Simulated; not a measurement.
# C7H12O2: one molecule under many settings, part 2 of 2

Gaussian basis; the settings change from run to run.

### 7 PBE/def2-TZVPD

Options: charge -1, multiplicity 2, atoms shaken by 0.08 Å, density fitting with cc-pVTZ-jkfit.

Contents of in.yaml:

```yaml
crystal:
  periodic: [false, false, false]
  atoms:
    - {symbol: C, position_ang: [2.078605, -2.191674, -2.696548]}
    - {symbol: C, position_ang: [1.801381, -0.994561, -2.029609]}
    - {symbol: C, position_ang: [0.354936, -0.628258, -1.645412]}
    - {symbol: O, position_ang: [-0.477830, -1.042056, -2.147186]}
    - {symbol: O, position_ang: [0.582782, 0.322698, -0.789081]}
    - {symbol: C, position_ang: [-0.801414, 1.070419, -0.376897]}
    - {symbol: C, position_ang: [-1.549228, 0.151056, 0.667447]}
    - {symbol: C, position_ang: [-0.831092, 0.067164, 1.931843]}
    - {symbol: C, position_ang: [-0.410889, 1.536558, 2.588900]}
    - {symbol: H, position_ang: [3.039607, -2.650789, -2.924170]}
    - {symbol: H, position_ang: [1.279246, -2.630118, -3.180900]}
    - {symbol: H, position_ang: [2.638622, -0.649685, -1.441325]}
    - {symbol: H, position_ang: [-0.620976, 2.131810, -0.213053]}
    - {symbol: H, position_ang: [-1.345622, 1.107763, -1.418428]}
    - {symbol: H, position_ang: [-2.388963, 0.778163, 0.820660]}
    - {symbol: H, position_ang: [-1.748300, -0.695990, 0.311212]}
    - {symbol: H, position_ang: [-1.399551, -0.462624, 2.682360]}
    - {symbol: H, position_ang: [0.224532, -0.472879, 1.675464]}
    - {symbol: H, position_ang: [-1.108389, 1.850863, 2.716127]}
    - {symbol: H, position_ang: [0.353599, 2.056880, 1.971972]}
    - {symbol: H, position_ang: [0.267509, 1.239708, 3.550206]}
basis:
  gaussian: {orbitals: def2-TZVPD, fitting: {mean_field: cc-pVTZ-jkfit}}
total_charge: -1
magnetization: {spin_polarized: true, initial_magnetization: 1}
hamiltonian: {xc: {name: PBE}}
output: {forces: true}
```

Run with:

```bash
$ dft run in.yaml --threads 5 --pin off --events-out ev --progress --plain --max-ram 66560MiB --backend cuda --devices 0, --max-vram 37GiB
```

Standard output, shortened:

```text
Functional definition: PBE
  name "PBE"
  cite "Perdew, Burke & Ernzerhof, Phys. Rev. Lett. 77, 3865 (1996) doi:10.1103/PhysRevLett.77.3865"
  parent pbe
[...]
1071 factors; integrals over basis functions are off by at most 6.7e-1 eV
[...]
mean field -11530.77797619 eV, -423.7482747831 hartree, gradient 2.2e-5 eV, S^2 0.750910; 10 other end points of the search recorded, 0 dependent functions left out
[...]
reference -11530.77804562 eV, -423.7482773345 hartree; 36, 35 occupied and 411, 412 virtual orbitals, 1071 factors
Total energy: -11530.77804562 eV, -423.7482773345 hartree
Atom 0 at     2.078605    -2.191674    -2.696548 Å, force     0.565419     1.644101     0.755161 eV/Å
Atom 1 at     1.801381    -0.994561    -2.029609 Å, force     0.791160    -2.289835    -0.081491 eV/Å
Atom 2 at     0.354936    -0.628258    -1.645412 Å, force    20.226691     5.698903     5.811644 eV/Å
[...]
Atom 11 at     2.638622    -0.649685    -1.441325 Å, force     0.177944     0.824282     0.287108 eV/Å
Atom 12 at    -0.620976     2.131810    -0.213053 Å, force     0.502983    -0.003344     0.919144 eV/Å
Atom 13 at    -1.345622     1.107763    -1.418428 Å, force     0.418501    -0.367908     1.721204 eV/Å
Atom 14 at    -2.388963     0.778163     0.820660 Å, force    -1.917927     0.399452     0.233364 eV/Å
Atom 15 at    -1.748300    -0.695990     0.311212 Å, force    -1.887639    -7.046725    -3.331709 eV/Å
Atom 16 at    -1.399551    -0.462624     2.682360 Å, force    -0.102406    -0.527916     0.522666 eV/Å
Atom 17 at     0.224532    -0.472879     1.675464 Å, force    -2.216840     0.706852     0.967344 eV/Å
Atom 18 at    -1.108389     1.850863     2.716127 Å, force   -25.344136    12.850159     5.252038 eV/Å
Atom 19 at     0.353599     2.056880     1.971972 Å, force    -0.903347    -0.023294     0.004778 eV/Å
Atom 20 at     0.267509     1.239708     3.550206 Å, force    -1.846109     0.816057    -1.555606 eV/Å
Dipole moment:    -0.028345    -0.273219     0.384989 e Å
```

Wall time 24 s (1 × H100 (card shared with other runs) with 5 threads of AMD EPYC 7R13, shared host).

Largest force 31.324 eV/Å, ⟨S²⟩ 0.751.

### 8 wPBEh/6-31G*

This run has unrestricted orbitals.

Contents of in.yaml:

```yaml
crystal:
  periodic: [false, false, false]
  atoms:
    - {symbol: C, position_ang: [2.033385, -2.141245, -2.702821]}
    - {symbol: C, position_ang: [1.820350, -1.115786, -1.890485]}
    - {symbol: C, position_ang: [0.449742, -0.608146, -1.662398]}
    - {symbol: O, position_ang: [-0.549554, -1.047376, -2.170485]}
    - {symbol: O, position_ang: [0.468735, 0.422822, -0.806789]}
    - {symbol: C, position_ang: [-0.799446, 1.003805, -0.478739]}
    - {symbol: C, position_ang: [-1.495631, 0.247665, 0.633482]}
    - {symbol: C, position_ang: [-0.681991, 0.108432, 1.913894]}
    - {symbol: C, position_ang: [-0.322762, 1.431729, 2.569394]}
    - {symbol: H, position_ang: [3.029968, -2.525929, -2.881995]}
    - {symbol: H, position_ang: [1.199857, -2.616539, -3.208329]}
    - {symbol: H, position_ang: [2.624380, -0.612710, -1.366072]}
    - {symbol: H, position_ang: [-0.562972, 2.026519, -0.183485]}
    - {symbol: H, position_ang: [-1.422206, 1.024198, -1.374433]}
    - {symbol: H, position_ang: [-2.431602, 0.778465, 0.845344]}
    - {symbol: H, position_ang: [-1.775942, -0.740298, 0.258880]}
    - {symbol: H, position_ang: [-1.255486, -0.501824, 2.618406]}
    - {symbol: H, position_ang: [0.231949, -0.454779, 1.700788]}
    - {symbol: H, position_ang: [-1.217010, 2.028584, 2.772995]}
    - {symbol: H, position_ang: [0.340010, 2.030571, 1.940063]}
    - {symbol: H, position_ang: [0.191624, 1.272540, 3.519585]}
basis:
  gaussian: {orbitals: "6-31G*"}
magnetization: {spin_polarized: true, initial_magnetization: 0}
hamiltonian: {xc: {name: wPBEh}}
output: {forces: true}
```

Run with:

```bash
$ dft run in.yaml --threads 5 --pin off --events-out ev --progress --plain --max-ram 66560MiB --backend cpu
```

Standard output:

```text
Functional definition: wPBEh
  name "wPBEh"
  cite "Heyd, Scuseria & Ernzerhof, J. Chem. Phys. 118, 8207 (2003) doi:10.1063/1.1564060"
  cite "Krukau, Vydrov, Izmaylov & Scuseria, J. Chem. Phys. 125, 224106 (2006) doi:10.1063/1.2404663"
  cite "Heyd & Scuseria, J. Chem. Phys. 120, 7274 (2004) doi:10.1063/1.1668634"
  cite "Ernzerhof & Perdew, J. Chem. Phys. 109, 3313 (1998) doi:10.1063/1.476928"
  cite "Perdew, Burke & Ernzerhof, Phys. Rev. Lett. 77, 3865 (1996) doi:10.1103/PhysRevLett.77.3865"
  parent pbe
  parameter a = 0.25
  parameter omega = 0.11/bohr
  exchange = wpbe_x - a*pbe_x_sr(omega) + a*exact_x_sr(omega)
  correlation = pbe_c
1647 factors; integrals over basis functions are off by at most 7.7e-4 eV
169 factors; integrals over basis functions are off by at most 2.0e-7 eV
mean field evaluation 1: about -11524.9396 eV, gradient 5.0e1 eV
mean field evaluation 2: about -11517.9119 eV, gradient 6.6e1 eV
mean field evaluation 4: about -11535.6921 eV, gradient 3.9e0 eV
mean field evaluation 8: about -11536.3544 eV, gradient 1.1e0 eV
mean field evaluation 16: about -11536.3610 eV, gradient 6.9e-4 eV
mean field -11536.36098044 eV, -423.9534464049 hartree, gradient 5.1e-5 eV, S^2 0.000000; 0 other end points of the search recorded, 0 dependent functions left out
the calculation of the forces begins
reference -11536.36101011 eV, -423.9534474953 hartree; 35, 35 occupied and 124, 124 virtual orbitals, 1647 factors
Total energy: -11536.36101011 eV, -423.9534474953 hartree
Atom 0 at     2.033385    -2.141245    -2.702821 Å, force     0.035174    -0.217512    -0.174938 eV/Å
Atom 1 at     1.820350    -1.115786    -1.890485 Å, force    -0.012687     0.246963     0.193844 eV/Å
Atom 2 at     0.449742    -0.608146    -1.662398 Å, force     0.432762     0.062947     0.119382 eV/Å
Atom 3 at    -0.549554    -1.047376    -2.170485 Å, force    -0.570386    -0.267232    -0.303345 eV/Å
Atom 4 at     0.468735     0.422822    -0.806789 Å, force     0.121490     0.198035     0.185950 eV/Å
Atom 5 at    -0.799446     1.003805    -0.478739 Å, force    -0.003199     0.014530    -0.061188 eV/Å
Atom 6 at    -1.495631     0.247665     0.633482 Å, force    -0.040886    -0.010580     0.009579 eV/Å
Atom 7 at    -0.681991     0.108432     1.913894 Å, force     0.015067    -0.034830     0.021743 eV/Å
Atom 8 at    -0.322762     1.431729     2.569394 Å, force     0.000099     0.022590     0.025386 eV/Å
Atom 9 at     3.029968    -2.525929    -2.881995 Å, force     0.067013    -0.053035    -0.033499 eV/Å
Atom 10 at     1.199857    -2.616539    -3.208329 Å, force    -0.046598    -0.045637    -0.044869 eV/Å
Atom 11 at     2.624380    -0.612710    -1.366072 Å, force     0.062058     0.043313     0.044680 eV/Å
Atom 12 at    -0.562972     2.026519    -0.183485 Å, force     0.023335     0.079823     0.013090 eV/Å
Atom 13 at    -1.422206     1.024198    -1.374433 Å, force    -0.038390     0.001356    -0.078996 eV/Å
Atom 14 at    -2.431602     0.778465     0.845344 Å, force    -0.087971     0.038225     0.025928 eV/Å
Atom 15 at    -1.775942    -0.740298     0.258880 Å, force    -0.020549    -0.083704    -0.045315 eV/Å
Atom 16 at    -1.255486    -0.501824     2.618406 Å, force    -0.050811    -0.054191     0.070774 eV/Å
Atom 17 at     0.231949    -0.454779     1.700788 Å, force     0.078631    -0.043952    -0.026783 eV/Å
Atom 18 at    -1.217010     2.028584     2.772995 Å, force    -0.076541     0.056978     0.022738 eV/Å
Atom 19 at     0.340010     2.030571     1.940063 Å, force     0.064612     0.056464    -0.055071 eV/Å
Atom 20 at     0.191624     1.272540     3.519585 Å, force     0.047777    -0.010553     0.090908 eV/Å
Dipole moment:     0.218493     0.108174     0.196354 e Å
```

Wall time 9 s (5 threads of AMD EPYC 7R13, shared host).

Largest force 0.699 eV/Å, dipole 1.50 D, ⟨S²⟩ 0.000.

### 9 B97/def2-TZVPD

Set apart from the defaults: density fitting with cc-pVTZ-jkfit, a grid of angular degree 47, relativity set to none.

Edit in.yaml of step 8 so:

```diff
@@ -25,5 +25,4 @@
 basis:
-  gaussian: {orbitals: "6-31G*"}
-magnetization: {spin_polarized: true, initial_magnetization: 0}
-hamiltonian: {xc: {name: wPBEh}}
+  gaussian: {orbitals: def2-TZVPD, fitting: {mean_field: cc-pVTZ-jkfit}, final_grid: {core_spheres: 20, valence_spheres: 16, degree: 47}}
+hamiltonian: {xc: {name: B97}, pseudopotentials: {relativity: none}}
 output: {forces: true}
```

Run with:

```bash
$ dft run in.yaml --threads 5 --pin off --events-out ev --progress --plain --max-ram 66560MiB --backend cuda --devices 0, --max-vram 37GiB
```

Standard output, shortened:

```text
Functional definition: B97
  name "B97"
  cite "Becke, J. Chem. Phys. 107, 8554 (1997) doi:10.1063/1.475007"
[...]
      + integral(e_c_pw_opposite_spin*poly(b97_u_opposite, cos0, cos1, cos2))
1071 factors; integrals over basis functions are off by at most 6.9e-1 eV
[...]
mean field -11549.31237572 eV, -424.4294014024 hartree, gradient 7.6e-5 eV, S^2 0.000000; 0 other end points of the search recorded, 0 dependent functions left out
[...]
reference -11549.31241734 eV, -424.4294029323 hartree; 35, 35 occupied and 412, 412 virtual orbitals, 1071 factors
Total energy: -11549.31241734 eV, -424.4294029323 hartree
Atom 0 at     2.033385    -2.141245    -2.702821 Å, force     0.090155    -0.251968    -0.195969 eV/Å
Atom 1 at     1.820350    -1.115786    -1.890485 Å, force     0.175361     0.123886     0.121627 eV/Å
[...]
Atom 11 at     2.624380    -0.612710    -1.366072 Å, force     0.037279     0.009938     0.012709 eV/Å
Atom 12 at    -0.562972     2.026519    -0.183485 Å, force     0.001771     0.046856    -0.006762 eV/Å
Atom 13 at    -1.422206     1.024198    -1.374433 Å, force    -0.028729     0.029581    -0.027705 eV/Å
Atom 14 at    -2.431602     0.778465     0.845344 Å, force    -0.056012     0.019546     0.008003 eV/Å
Atom 15 at    -1.775942    -0.740298     0.258880 Å, force    -0.028796    -0.041811     0.000473 eV/Å
Atom 16 at    -1.255486    -0.501824     2.618406 Å, force    -0.026343    -0.035171     0.041845 eV/Å
Atom 17 at     0.231949    -0.454779     1.700788 Å, force     0.040637    -0.033250     0.011363 eV/Å
Atom 18 at    -1.217010     2.028584     2.772995 Å, force    -0.038248     0.037928     0.021735 eV/Å
Atom 19 at     0.340010     2.030571     1.940063 Å, force     0.033067     0.038236    -0.007327 eV/Å
Atom 20 at     0.191624     1.272540     3.519585 Å, force     0.027337    -0.000405     0.054504 eV/Å
Dipole moment:     0.222701     0.116082     0.218130 e Å
```

Run time: 9 s. Hardware: 1 × H100 (card shared with other runs) with 5 threads of AMD EPYC 7R13, shared host.

Largest force 0.521 eV/Å, dipole 1.60 D.

### 10 The runs in one table

```csv
level,charge,multiplicity,geometry,functions,energy (eV),time
B2GP-PLYP/cc-pVDZ,0,1,relaxed,186,-11534.414,8 s
BCCD(T)/aug-cc-pVDZ,0,1,relaxed,315,-11520.229,16 s
SVWN5/def2-mTZVP,0,1,relaxed,217,-11453.907,3.2 s
BHLYP/x2c-TZVPPall,0,1,relaxed,447,-11552.886,10 s
LC-wPBE/def2-SVP,0,1,"relaxed, point charge",186,-11533.421,20 s
PBE/def2-TZVPD,-1,2,shaken,447,-11530.778,24 s
wPBEh/6-31G*,0,1,relaxed,159,-11536.361,9 s
B97/def2-TZVPD,0,1,relaxed,447,-11549.312,9 s
```

### 11 Outcome

The summary covers parts 1 to 2.

```
                                         quantity                    value
                                             runs                        8
                                         quickest  SVWN5/def2-mTZVP, 3.2 s
                                          slowest     PBE/def2-TZVPD, 24 s
spread of total energies, same state and geometry                  99.0 eV
                  dipole, same state and geometry           1.50 to 1.62 D
```

PBE/def2-TZVPD took 7 times as long as SVWN5/def2-mTZVP. The jobs differ in tasks and options as well as level. The totals spread over 99 eV; they can't be compared across methods or bases. At the PBE0-D4/def2-TZVP geometry and in the same state, runs without warnings or point charges leave forces up to 1.02 eV/Å (BHLYP/x2c-TZVPPall). At that geometry and state the dipole changes by 8 % between the lowest and highest value.
